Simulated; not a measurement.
# BGeH (singlet): wave-function methods side by side at distance B2–H3 = 2.568 Å, cc-pVDZ, part 2 of 2

Gaussian basis; cc-pVDZ, core rule «outside noble gas», up to 15 orbitals frozen.

### Step 11. CASSCF and MRCISD+Q, 8 electrons in 9 orbitals

The input, in.yaml:

```yaml
crystal:
  periodic: [false, false, false]
  atoms:
    - {symbol: Ge, position_ang: [0.000000, 0.000000, -2.164540]}
    - {symbol: B, position_ang: [0.000000, 0.000000, -0.201730]}
    - {symbol: H, position_ang: [0.000000, 0.000000, 2.366270]}
basis:
  gaussian: {orbitals: cc-pVDZ}
correlation: {method: fic_mrcisd_q, electrons: outside_noble_gas, active_space: {window: {electrons: 8, orbitals: 9}, shells: [{species: B, l: s, shell: 2}, {species: B, l: p, shell: 2}, {species: Ge, l: s, shell: 4}, {species: Ge, l: p, shell: 4}, {species: H, l: s, shell: 1}]}}
```

Launch:

```sh
dft run in.yaml --threads 1 --pin off --events-out ev --progress --plain --max-ram 2393MiB
```

The log of the run, shortened:

```text
Functional definition: HF
  name "HF"
  cite "Fock, Z. Phys. 61, 126 (1930) doi:10.1007/BF01340294"
  parent pbe
[...]
855 factors; integrals over basis functions are off by at most 2.7e-7 eV
[...]
mean field -57151.66510042 eV, -2100.2849536505 hartree, gradient 2.1e-6 eV, S^2 0.000000; 6 other end points of the search recorded, 0 dependent functions left out; unrestricted orbitals would lower it
reference -57151.66510042 eV, -2100.2849536505 hartree; 19, 19 occupied and 27, 27 virtual orbitals, 855 factors
state -57155.78260903 eV, -2100.4362693011 hartree
contracted CI cycle   1: correlation 0.00000000 eV, 0.0000000000 hartree, residual 9.65e0 eV
contracted CI cycle   2: correlation -2.18491562 eV, -0.0802941679 hartree, residual 2.00e0 eV
contracted CI cycle   3: correlation -2.26430780 eV, -0.0832117768 hartree, residual 3.71e-1 eV
[...]
contracted CI cycle   6: correlation -2.26728412 eV, -0.0833211547 hartree, residual 4.38e-3 eV
contracted CI cycle   7: correlation -2.26728450 eV, -0.0833211685 hartree, residual 1.00e-3 eV
contracted CI cycle   1: correlation 0.00000000 eV, 0.0000000000 hartree, residual 9.65e0 eV
contracted CI cycle   2: correlation -2.18491562 eV, -0.0802941679 hartree, residual 2.00e0 eV
contracted CI cycle   3: correlation -2.26430780 eV, -0.0832117768 hartree, residual 3.71e-1 eV
contracted CI cycle   4: correlation -2.26715102 eV, -0.0833162633 hartree, residual 7.81e-2 eV
contracted CI cycle   5: correlation -2.26727674 eV, -0.0833208835 hartree, residual 1.91e-2 eV
contracted CI cycle   6: correlation -2.26728412 eV, -0.0833211547 hartree, residual 4.38e-3 eV
contracted CI cycle   7: correlation -2.26728450 eV, -0.0833211685 hartree, residual 1.00e-3 eV
state -57155.78260903 eV, -2100.4362693011 hartree; corrected -57158.18682432 eV, -2100.5246225832 hartree
Total energy: -57158.18682432 eV, -2100.5246225832 hartree
Checks for a lower state left out: starts, orbital_swaps
```

Wall time 9.5 s (1 thread of Intel Xeon 6975P-C, shared host); peak memory 0.37 GiB.

From the report: 4,076 determinants; active occupations 1.98, 1.93, 1.61, 0.96, 0.96, 0.40, 0.07, 0.07, 0.03.

### Step 12. CASSCF and NEVPT2, 8 electrons in 9 orbitals

The input, in.yaml:

```yaml
crystal:
  periodic: [false, false, false]
  atoms:
    - {symbol: Ge, position_ang: [0.000000, 0.000000, -2.164540]}
    - {symbol: B, position_ang: [0.000000, 0.000000, -0.201730]}
    - {symbol: H, position_ang: [0.000000, 0.000000, 2.366270]}
basis:
  gaussian: {orbitals: cc-pVDZ}
correlation: {method: sc_nevpt2, electrons: outside_noble_gas, active_space: {window: {electrons: 8, orbitals: 9}, shells: [{species: B, l: s, shell: 2}, {species: B, l: p, shell: 2}, {species: Ge, l: s, shell: 4}, {species: Ge, l: p, shell: 4}, {species: H, l: s, shell: 1}]}}
```

Launched as before.

The log of the run, shortened:

```text
Functional definition: HF
  name "HF"
  cite "Fock, Z. Phys. 61, 126 (1930) doi:10.1007/BF01340294"
  parent pbe
[...]
855 factors; integrals over basis functions are off by at most 2.7e-7 eV
[...]
mean field -57151.66510042 eV, -2100.2849536505 hartree, gradient 2.1e-6 eV, S^2 0.000000; 6 other end points of the search recorded, 0 dependent functions left out; unrestricted orbitals would lower it
reference -57151.66510042 eV, -2100.2849536505 hartree; 19, 19 occupied and 27, 27 virtual orbitals, 855 factors
state -57155.78260903 eV, -2100.4362693011 hartree
state -57155.78260903 eV, -2100.4362693011 hartree; corrected -57157.62286140 eV, -2100.5038973281 hartree
Total energy: -57157.62286140 eV, -2100.5038973281 hartree
Checks for a lower state left out: starts, orbital_swaps
```

Wall time 7.5 s (1 thread of Intel Xeon 6975P-C, shared host).

From the report: 4,076 determinants; active occupations 1.98, 1.93, 1.61, 0.96, 0.96, 0.40, 0.07, 0.07, 0.03.

### Step 13. Natural occupations

Natural occupations of the CASSCF valence state about the gap (report; correlated orbitals 1 to 9): 1.977, 1.932, 1.609, 0.962, 0.962, 0.397, 0.068, 0.068, 0.026. The count of effectively unpaired electrons, Σ n²(2 − n)², is 2.85; a single determinant of this spin has 0.

### Step 14. Misses and costs

No level here is safe as a reference; RCCSDT(Q) serves as a yardstick only. Rows without a time come out of other runs: HF, MP2 and CCSD of CCSD(T), CCSDT of CCSDT(Q), CASSCF and MRCISD of the multireference runs.

Differences are taken before rounding.

```csv
method,energy from the lowest RHF (kcal/mol),from RCCSDT(Q) (kcal/mol),time
RHF,0.00,+149.44,
UHF,-58.88,+90.56,
RMP2,-102.21,+47.23,
UMP2,-122.61,+26.83,
CISD,-118.56,+30.88,1.1 s
RCCSD,-135.81,+13.63,
UCCSD,-147.27,+2.17,
RCCSD(T),-145.39,+4.05,3.6 s
UCCSD(T),-153.69,-4.25,16 s
BCCD(T),-145.34,+4.10,3.7 s
RCCSDT,-147.52,+1.92,
UCCSDT,-162.98,-13.54,
RCCSDT(Q),-149.44,0,6 s
UCCSDT(Q),-167.30,-17.86,41 s
CASSCF pair,-44.70,+104.74,
NEVPT2 pair,-119.34,+30.10,2.4 s
CASSCF valence,-94.95,+54.49,
NEVPT2 valence,-137.39,+12.05,7.5 s
MRCISD valence,-147.24,+2.20,
MRCISD+Q valence,-150.40,-0.95,9.5 s
```

Among the levels timed on like hardware and quicker than the yardstick, those that no quicker one beats, quickest first: CISD (1.1 s, +30.88 kcal/mol); NEVPT2 pair (2.4 s, +30.10 kcal/mol); RCCSD(T) (3.6 s, +4.05 kcal/mol).

Not comparable, so not listed: CASSCF and MRCISD+Q, 2 electrons in 2 orbitals (they don't share determinant, frozen orbitals or solution with the rows shown, or repeat one).

The program flags RCCSD(T), UCCSD(T), BCCD(T), RCCSDT(Q), UCCSDT(Q) as in doubt (see the logs), so the zero of the table is itself unsure.

### Step 15. Results

The summary covers parts 1 to 2.

| quantity | value |
| --- | --- |
| RCCSDT(Q) below the RHF energy | -6.4804 eV |
| RMP2 from RCCSDT(Q) | +47.23 kcal/mol |
| UMP2 from RCCSDT(Q) | +26.83 kcal/mol |
| RCCSD from RCCSDT(Q) | +13.63 kcal/mol |
| RCCSD(T) from RCCSDT(Q) | +4.05 kcal/mol |
| UCCSD(T) from RCCSDT(Q) | -4.25 kcal/mol |
| UCCSDT(Q) from RCCSDT(Q) | -17.86 kcal/mol |
| NEVPT2 pair from RCCSDT(Q) | +30.10 kcal/mol |
| NEVPT2 valence from RCCSDT(Q) | +12.05 kcal/mol |
| MRCISD+Q valence from RCCSDT(Q) | -0.95 kcal/mol |
| T1 diagnostic | 0.036 |
| effectively unpaired electrons | 2.85 |

**Reading.** RCCSD(T) lands +4.05 kcal/mol from the yardstick (2.7 % of the correlation energy). CCSD(T) misses by +4.05 kcal/mol on the restricted determinant and by -4.25 kcal/mol on the unrestricted one; the two need not hold the same state or core. The occupations show strong static correlation (2.9 unpaired electrons where one determinant has 0). Warnings: restricted reference is unstable; spin contamination; large T1 diagnostic.
